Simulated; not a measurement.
**Lu3Pt2: a trial structure relaxed**

Aim: relax a trial structure of Lu3Pt2 and see where it ends.

Method: DFT PBE, scalar-relativistic, plane waves, PAW.

### Step 1. The system as given

The structure is hexagonal, space group P-6m2 (No. 187). The conventional cell has a = 4.437 Å, b = 4.437 Å, c = 5.503 Å, α = 90.00°, β = 90.00°, γ = 120.00°. Lu (site symmetry 3m) has 5 Lu at 2.67 to 2.93 Å and 6 Pt at 2.89 to 2.93 Å as nearest neighbours. Lu (site symmetry -6m2) has 5 Pt at 2.56 to 2.75 Å and 6 Lu at 2.93 Å as nearest neighbours. Around Pt (site symmetry -6m2) lie 8 Lu at 2.75 to 2.89 Å. Pt (site symmetry -6m2) has 9 Lu at 2.56 to 2.93 Å as nearest neighbours.

Coordinates:

```
CELL_PARAMETERS angstrom
4.43683 0.00000 0.00000
-2.21841 3.84240 0.00000
0.00000 0.00000 5.50319
ATOMIC_POSITIONS crystal
Lu 0.66667 0.33333 0.24227
Lu 0.66667 0.33333 0.75773
Lu 0.00000 0.00000 0.50000
Pt 0.00000 0.00000 0.00000
Pt 0.33333 0.66667 0.50000
```

Recipe of the guess: species swapped into a database cell of Co3Ge2 (P-6m2, No. 187), with Lu on the Co sites and Pt on the Ge sites. Lengths come from tabulated atomic sizes and are only a guess.

### Step 2. The guess as it stands, on a coarse mesh

The input, input.yaml:

```yaml
crystal:
  lattice:
    - [4.43682602, 0.0, 0.0]
    - [-2.21841301, 3.84240405, 0.0]
    - [0.0, 0.0, 5.50319131]
  atoms:
    - { symbol: Lu, position: [0.66666667, 0.33333333, 0.24226978] }
    - { symbol: Lu, position: [0.66666667, 0.33333333, 0.75773022] }
    - { symbol: Lu, position: [0.0, 0.0, 0.5] }
    - { symbol: Pt, position: [0.0, 0.0, 0.0] }
    - { symbol: Pt, position: [0.33333333, 0.66666667, 0.5] }
basis:
  ecutwfc: 420
kpoints:
  mp_grid: { grid: [6, 6, 4] }
hamiltonian:
  xc: pbe
scf:
  occupations: { method: gaussian, width: 0.1 }
  lower_state_search: "off"
output:
  forces: true
  stress: true
  eigenvalues: true
```

Run with:

```sh
> dft run input.yaml --threads 1 --pin off --max-ram 2560MiB --backend cpu --events-out ev --progress --plain --runs-dir out
```

Log, shortened:

```text
[...]
SCF converged after 10 iterations
Free energy (F): -69243.695331 eV
[...]
E sigma→0 (E₀):  -69243.682830 eV
Entropy (-TS):   -0.025001 eV (-5.000 meV/atom)
Fermi energy:    20.744892 eV
[...]
--- Forces (eV/Å), atoms counted from 1 ---
  atom   1  Lu    -0.00000000    -0.00000000    -1.84631699
  atom   2  Lu    -0.00000000    -0.00000000     1.84631699
  atom   3  Lu     0.00000000     0.00000000     0.00000000
  atom   4  Pt     0.00000000     0.00000000     0.00000000
  atom   5  Pt     0.00000000    -0.00000000     0.00000000
[...]
--- Stress (GPa, compression-positive) ---
       31.297614       0.000000       0.000000
        0.000000      31.297614       0.000000
        0.000000       0.000000      37.151723
  P = ⅓ Tr σ = 33.2490 GPa (332.490 kbar)
--- Band table (eV; the first three rows and the last of 21) ---
[...]
```

Run time: 8.3 s. Hardware: 1 thread of Intel Xeon 6975P-C (Granite Rapids), shared host; peak memory 0.46 GiB.

From the probe: pressure 33.2 GPa, largest force 1.85 eV/Å, gap on this mesh none (metal). A cheap, loose relaxation comes first.

(Part 1 of 3 ends here.)
